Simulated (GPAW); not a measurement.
# FeB2 (P6/mmm) in GPAW: convergence with k mesh

Aim: find how far k mesh must go before the results for FeB2 settle, at OLYP. This setting moves, with any that are tied to it; all else stays.

Program: GPAW 26.7.0. These are calculated values, not measurements. Logs are shortened: lines on timing, memory, paths and dates and some standing lists are left out, and cuts for length are marked. The log counts tension as positive stress, the text compression.

### Step 1. The structure

Symmetry: P6/mmm, No. 191, hexagonal system. The conventional cell has a = 3.045 Å, b = 3.045 Å, c = 3.035 Å, α = 90.00°, β = 90.00°, γ = 120.00°. Fe (site symmetry 6/mmm) has 12 B at 2.32 Å as nearest neighbours. B (site symmetry -6m2) has 3 B at 1.76 Å as nearest neighbours.

### Step 2. With k mesh 3 × 3 × 3

run.py

```python
import numpy as np
from ase.dft.bandgap import bandgap
from ase.io import read, write
from ase.units import GPa
from gpaw import GPAW, PW, setup_paths
from gpaw.hyperfine import hyperfine_parameters

setup_paths.insert(0, '.')

atoms = read('FeB2.cif')
atoms.set_initial_magnetic_moments([3.0, 0.0, 0.0])

calc = GPAW(mode=PW(600),
            xc='GGA_X_OPTX+GGA_C_LYP',
            kpts={'size': (3, 3, 3), 'gamma': True},
            occupations={'name': 'fermi-dirac', 'width': 0.05},
            nbands=18,
            convergence={'density': 1e-05, 'energy': 1e-05},
            eigensolver='davidson',
            maxiter=150,
            txt='gpaw.txt')
atoms.calc = calc
energy = atoms.get_potential_energy()
forces = atoms.get_forces()
stress = atoms.get_stress()
calc.write('gs.gpw')
write('result.traj', atoms)
print(f'Energy: {energy:.6f} eV')
print('Forces (eV/A):')
print(forces.round(4))
print('Stress (GPa):', (stress / GPa).round(3))
print('Moments:', calc.get_magnetic_moments().round(3))
print('Fermi level:', round(calc.get_fermi_level(), 4), 'eV')
print(f'Gap: {bandgap(calc)[0]:.4f} eV, direct: {bandgap(calc, direct=True)[0]:.4f} eV')

mu_N = 3.15245125e-8  # eV/T
for core in (True, False):
    A = hyperfine_parameters(calc, exclude_core=not core)
    for a, A_vv in zip(atoms, A):
        iso = np.trace(A_vv) / 3
        dip = np.linalg.eigvalsh(A_vv - iso * np.eye(3))
        print('with core' if core else 'valence', a.symbol, f'contact field {iso / (2 * mu_N):.3f} T, dipolar',
              *(dip / (2 * mu_N)).round(3), 'T')
```

FeB2.cif

```cif
data_FeB2
_cell_length_a 3.04500000
_cell_length_b 3.04500000
_cell_length_c 3.03500000
_cell_angle_alpha 90.00000000
_cell_angle_beta 90.00000000
_cell_angle_gamma 120.00000000
_space_group_name_H-M_alt 'P1'
_space_group_name_Hall 'P 1'
_space_group_IT_number 1
loop_
_space_group_symop_operation_xyz
'x,y,z'
loop_
_atom_site_label
_atom_site_type_symbol
_atom_site_symmetry_multiplicity
_atom_site_Wyckoff_symbol
_atom_site_fract_x
_atom_site_fract_y
_atom_site_fract_z
_atom_site_occupancy
Fe1 Fe 1 a 0.0000000000 0.0000000000 0.0000000000 1
B1 B 1 a 0.6666666667 0.3333333333 0.5000000000 1
B2 B 1 a 0.3333333333 0.6666666667 0.5000000000 1
```

Potentials or basis: PAW data sets generated in the run's folder for this functional, pw.

The run is started by

```sh
$ gpaw-setup -f GGA_X_OPTX+GGA_C_LYP B Fe
$ OMP_NUM_THREADS=1 python run.py
```

gpaw.txt:

```text
__  _  _
 | _ |_)|_||  |
 |__||  | ||/\| - 26.7.0

Input parameters:
  mode=PW(ecut=600.0),
  convergence={'density': 1e-05, 'energy': 1e-05},
  eigensolver=Davidson(niter=2),
  kpts=MonkhorstPack(size=(3, 3, 3), gamma=True),
  maxiter=150,
  nbands=18,
  occupations=Occupations(name='fermi-dirac', width=0.05),
  xc=XC(name='GGA_X_OPTX+GGA_C_LYP')

Diagonalizing LCAO Hamiltonian
Converting LCAO to pw mode

         B
            B

       Fe

Atoms  # Å, Bohr magnetons
|   | symbol |         x |        y |        z |    initial magnetic moments |
|---|--------|-----------|----------|----------|-----------------------------|
| 0 |     Fe |  0.000000 | 0.000000 | 0.000000 | ( 0.0000,  0.0000,  3.0000) |
| 1 |      B |  1.522500 | 0.879016 | 1.517500 | ( 0.0000,  0.0000,  0.0000) |
| 2 |      B | -0.000000 | 1.758032 | 1.517500 | ( 0.0000,  0.0000,  0.0000) |

Unit cell  # Å
| periodic |         x |        y |        z |  lengths |     angles |
|----------|-----------|----------|----------|----------|------------|
|      yes |  3.045000 | 0.000000 | 0.000000 | 3.045000 |  90.000000 |
|      yes | -1.522500 | 2.637047 | 0.000000 | 3.045000 |  90.000000 |
|      yes |  0.000000 | 0.000000 | 3.035000 | 3.035000 | 120.000000 |

Number of symmetries: 24
Symmetry operations  # r_c * U_cc + t_c -> r_c
|    | kind |            matrix            |
|----|------|------------------------------|
|  0 |  σ   |  1, 1, 0,  0,-1, 0,  0, 0, 1 |
|  1 |  C2  |  1, 1, 0,  0,-1, 0,  0, 0,-1 |
|  2 |  C6  |  1, 1, 0, -1, 0, 0,  0, 0, 1 |
|  3 |  S6  |  1, 1, 0, -1, 0, 0,  0, 0,-1 |
|  4 |  E   |  1, 0, 0,  0, 1, 0,  0, 0, 1 |
|  5 |  σ   |  1, 0, 0,  0, 1, 0,  0, 0,-1 |
|  6 |  σ   |  1, 0, 0, -1,-1, 0,  0, 0, 1 |
|  7 |  C2  |  1, 0, 0, -1,-1, 0,  0, 0,-1 |
|  8 |  σ   |  0, 1, 0,  1, 0, 0,  0, 0, 1 |
|  9 |  C2  |  0, 1, 0,  1, 0, 0,  0, 0,-1 |
| 10 |  C3  |  0, 1, 0, -1,-1, 0,  0, 0, 1 |
| 11 |  S3  |  0, 1, 0, -1,-1, 0,  0, 0,-1 |
[... 147 lines left out ...]
|iter:   7| |  -20.864211 | -3.75 | -2.19 |  +2.9498|
|iter:   8| |  -20.864395 | -4.64 | -2.73 |  +2.9512|
|iter:   9| |  -20.864436 | -5.47 | -3.26 |  +2.9520|
|iter:  10| |  -20.864447c| -6.37 | -3.96 |  +2.9522|
|iter:  11| |  -20.864446c| -7.23 | -4.54 |  +2.9521|
|iter:  12| |  -20.864446c| -7.88c| -5.08c|  +2.9521|

Converged in 12 steps
Energy contributions relative to reference atoms: (reference = -35974.705167)

Energy contributions:
  Kinetic:          23.244384
  Coulomb:         -18.259113
  Zero:              0.053570
  External:          0.000000
  Xc:              -25.892103
  Entropy:          -0.022367
  Spinorbit:         0.000000
  ----------------------------
  Free energy:     -20.875629
  Extrapolated:    -20.864446

dipole moment: (-3.634308, -6.294807, -7.244746)  # |e|*Ang

Total magnetic moment: (0.000000, 0.000000, 2.952076)

Local magnetic moments
|        x |        y |        z |
|----------|----------|----------|
| 0.000000 | 0.000000 | 2.696145 |  # Fe   0
| 0.000000 | 0.000000 | 0.044118 |  # B    1
| 0.000000 | 0.000000 | 0.044118 |  # B    2

Fermi level: 11.119
Eigenvalues  # (at kpt = [0.000, 0.000, 0.000])
| band index |      eig [eV] | occ [0-1] |      eig [eV] | occ [0-1] |
|------------|---------------|-----------|---------------|-----------|
|          0 |        -3.511 |     1.000 |        -3.242 |     1.000 |
|          1 |         6.372 |     1.000 |         8.081 |     1.000 |
|          2 |         6.393 |     1.000 |         8.082 |     1.000 |
|          3 |         6.393 |     1.000 |         8.907 |     1.000 |
|          4 |         8.315 |     1.000 |         8.942 |     1.000 |
|          5 |         8.315 |     1.000 |        11.075 |     0.707 |
|          6 |         8.844 |     1.000 |        11.075 |     0.707 |
|          7 |        11.880 |     0.000 |        13.671 |     0.000 |
|          8 |        11.880 |     0.000 |        13.671 |     0.000 |
|          9 |        15.792 |     0.000 |        16.135 |     0.000 |
|         10 |        15.792 |     0.000 |        16.135 |     0.000 |
|         11 |        17.740 |     0.000 |        17.764 |     0.000 |
|         12 |        17.754 |     0.000 |        18.938 |     0.000 |
|         13 |        21.290 |     0.000 |        21.238 |     0.000 |
|         14 |        25.765 |     0.000 |        26.731 |     0.000 |
|        ... |               |           |               |           |
|         17 |        34.080 |     0.000 |        35.928 |     0.000 |

No gap
No difference between direct/indirect transitions

Forces  # eV/Ang
|        x |        y |       z |
|----------|----------|---------|
| -0.00000 | -0.00000 | 0.00000 |  # Fe   0
|  0.00000 |  0.00000 | 0.00000 |  # B    1
| -0.00000 | -0.00000 | 0.00000 |  # B    2

Stress tensor  # eV/Ang^3
|         x |         y |         z |
|-----------|-----------|-----------|
|  0.046592 | -0.000000 |  0.000000 |
| -0.000000 |  0.046592 |  0.000000 |
|  0.000000 |  0.000000 | -0.040068 |

# Writing to gs.gpw (mode='')
```

stdout:

```text
Energy: -20.864446 eV
Forces (eV/A):
[[-0. -0.  0.]
 [ 0.  0.  0.]
 [-0. -0.  0.]]
Stress (GPa): [ 7.465  7.465 -6.42   0.     0.    -0.   ]
Moments: [2.696 0.044 0.044]
Fermi level: 11.1187 eV
Gap: 0.0000 eV, direct: 0.0000 eV
with core Fe contact field -17.956 T, dipolar -0.671 -0.671 1.341 T
with core B contact field 4.509 T, dipolar -0.868 0.434 0.434 T
with core B contact field 4.509 T, dipolar -0.868 0.434 0.434 T
valence Fe contact field 22.571 T, dipolar -0.671 -0.671 1.341 T
valence B contact field 4.740 T, dipolar -0.868 0.434 0.434 T
valence B contact field 4.740 T, dipolar -0.868 0.434 0.434 T
```

Run time: 7.8 s. Hardware: 1 thread of Arm Neoverse V2, shared host; peak memory 0.14 GiB.

Results:

- Free energy: -20.8756 eV
- Pressure: -2.8 GPa
- Band gap on the k mesh: none (metal or under the smearing width)
- Net moment: 2.95 μB per cell
- Site moments: Fe +2.70; B +0.04 μB

### Step 3. With k mesh 4 × 4 × 3

run.py: that of step 2 with these lines changed.

```diff
@@ -14,3 +14,3 @@
             xc='GGA_X_OPTX+GGA_C_LYP',
-            kpts={'size': (3, 3, 3), 'gamma': True},
+            kpts={'size': (4, 4, 3), 'gamma': True},
             occupations={'name': 'fermi-dirac', 'width': 0.05},
```

FeB2.cif is that of step 2.

Potentials or basis: PAW data sets generated in the run's folder for this functional, pw.

The run is started by

```sh
$ gpaw-setup -f GGA_X_OPTX+GGA_C_LYP B Fe
$ OMP_NUM_THREADS=1 python run.py
```

It took 10 s on 1 thread of Arm Neoverse V2, shared host; peak memory 0.14 GiB.

What came out:

```
Free energy            : -20.9562 eV
Pressure               : -9.3 GPa
Band gap on the k mesh : none (metal or under the smearing width)
Net moment             : 2.51 μB per cell
Site moments           : Fe +2.32; B +0.04 μB
```

### Step 4. With k mesh 5 × 5 × 4

run.py: that of step 3 with these lines changed.

```diff
@@ -14,3 +14,3 @@
             xc='GGA_X_OPTX+GGA_C_LYP',
-            kpts={'size': (4, 4, 3), 'gamma': True},
+            kpts={'size': (5, 5, 4), 'gamma': True},
             occupations={'name': 'fermi-dirac', 'width': 0.05},
```

FeB2.cif is that of step 3.

The run is started by

```sh
$ gpaw-setup -f GGA_X_OPTX+GGA_C_LYP B Fe
$ OMP_NUM_THREADS=1 python run.py
```

It took 13 s on 1 thread of Arm Neoverse V2, shared host; peak memory 0.14 GiB.

Results (log left out):

- Free energy: -21.0083 eV
- Pressure: -6.3 GPa
- Band gap on the k mesh: none (metal or under the smearing width)
- Net moment: 2.74 μB per cell
- Site moments: Fe +2.55; B +0.03 μB

### Step 5. With k mesh 6 × 6 × 5

run.py: that of step 4 with these lines changed.

```diff
@@ -14,3 +14,3 @@
             xc='GGA_X_OPTX+GGA_C_LYP',
-            kpts={'size': (5, 5, 4), 'gamma': True},
+            kpts={'size': (6, 6, 5), 'gamma': True},
             occupations={'name': 'fermi-dirac', 'width': 0.05},
```

FeB2.cif is that of step 4.

The run is started by

```sh
$ gpaw-setup -f GGA_X_OPTX+GGA_C_LYP B Fe
$ OMP_NUM_THREADS=1 python run.py
```

Wall time 17 s (1 thread of Arm Neoverse V2, shared host); peak memory 0.14 GiB.

Results (log left out):

* Free energy: -20.9843 eV
* Pressure: -4.9 GPa
* Band gap on the k mesh: none (metal or under the smearing width)
* Net moment: 2.82 μB per cell
* Site moments: Fe +2.60; B +0.04 μB

### Step 6. With k mesh 8 × 8 × 7

run.py: that of step 5 with these lines changed.

```diff
@@ -14,3 +14,3 @@
             xc='GGA_X_OPTX+GGA_C_LYP',
-            kpts={'size': (6, 6, 5), 'gamma': True},
+            kpts={'size': (8, 8, 7), 'gamma': True},
             occupations={'name': 'fermi-dirac', 'width': 0.05},
```

FeB2.cif is that of step 5.

Potentials or basis: PAW data sets generated in the run's folder for this functional, pw.

The run is started by

```sh
$ gpaw-setup -f GGA_X_OPTX+GGA_C_LYP B Fe
$ OMP_NUM_THREADS=1 python run.py
```

Wall time 28 s (1 thread of Arm Neoverse V2, shared host); peak memory 0.16 GiB.

The run converged. Its results:

| Property | Result |
| --- | --- |
| Free energy | -20.9892 eV |
| Pressure | -5.7 GPa |
| Band gap on the k mesh | none (metal or under the smearing width) |
| Net moment | 2.76 μB per cell |
| Site moments | Fe +2.56; B +0.04 μB |

### Step 7. With k mesh 9 × 9 × 8

run.py: that of step 6 with these lines changed.

```diff
@@ -14,3 +14,3 @@
             xc='GGA_X_OPTX+GGA_C_LYP',
-            kpts={'size': (8, 8, 7), 'gamma': True},
+            kpts={'size': (9, 9, 8), 'gamma': True},
             occupations={'name': 'fermi-dirac', 'width': 0.05},
```

FeB2.cif is that of step 6.

The run is started by

```sh
$ gpaw-setup -f GGA_X_OPTX+GGA_C_LYP B Fe
$ OMP_NUM_THREADS=1 python run.py
```

It took 40 s on 1 thread of Arm Neoverse V2, shared host; peak memory 0.17 GiB.

The run converged. Its results:

```yaml
Free_energy: -20.9849 eV
Pressure: -6.3 GPa
Band_gap_on_the_k_mesh: none (metal or under the smearing width)
Net_moment: 2.70 μB per cell
Site_moments: Fe +2.52; B +0.03 μB
```

### Step 8. With k mesh 11 × 11 × 10

run.py: that of step 7 with these lines changed.

```diff
@@ -14,3 +14,3 @@
             xc='GGA_X_OPTX+GGA_C_LYP',
-            kpts={'size': (9, 9, 8), 'gamma': True},
+            kpts={'size': (11, 11, 10), 'gamma': True},
             occupations={'name': 'fermi-dirac', 'width': 0.05},
```

FeB2.cif is that of step 7.

The run is started by

```sh
$ gpaw-setup -f GGA_X_OPTX+GGA_C_LYP B Fe
$ OMP_NUM_THREADS=1 python run.py
```

It took 54 s on 1 thread of Arm Neoverse V2, shared host; peak memory 0.2 GiB.

Results (log left out):

- Free energy: -20.9890 eV
- Pressure: -6.1 GPa
- Band gap on the k mesh: none (metal or under the smearing width)
- Net moment: 2.73 μB per cell
- Site moments: Fe +2.54; B +0.04 μB

### Step 9. Summary

```
      k mesh  energy less the tightest run, at zero smearing (meV/atom)  pressure (GPa)  largest site moment (μB)  SCF cycles  CPU time (s)  peak memory (GiB)
   3 × 3 × 3                                                      39.25           -2.84                      2.70          12           7.8               0.14
   4 × 4 × 3                                                      11.05           -9.28                      2.32          15            10               0.14
   5 × 5 × 4                                                      -6.99           -6.26                      2.55          13            13               0.14
   6 × 6 × 5                                                       1.98           -4.88                      2.60          14            17               0.14
   8 × 8 × 7                                                      -0.18           -5.67                      2.56          14            28               0.16
   9 × 9 × 8                                                       1.66           -6.32                      2.52          14            40               0.17
11 × 11 × 10                                                       0.00           -6.09                      2.54          13            54                0.2
```

Against the tightest run, the largest site moment stays within 0.02 μB from 9 × 9 × 8 on. Not settled before the last step: the energy (to 1 meV/atom), the pressure (to 0.1 GPa). Meshes of other sizes hit other points, so gaps and Fermi surfaces needn't settle smoothly. The tightest run that finished is the yardstick and may itself not be fully converged.

Caveats: the cutoff is short for stress and forces, so pressures can be off by a GPa or more; the dipolar part lacks the spin inside other atoms' spheres; a cell with one magnetic atom can't hold antiferromagnetic order, which such compounds often take.
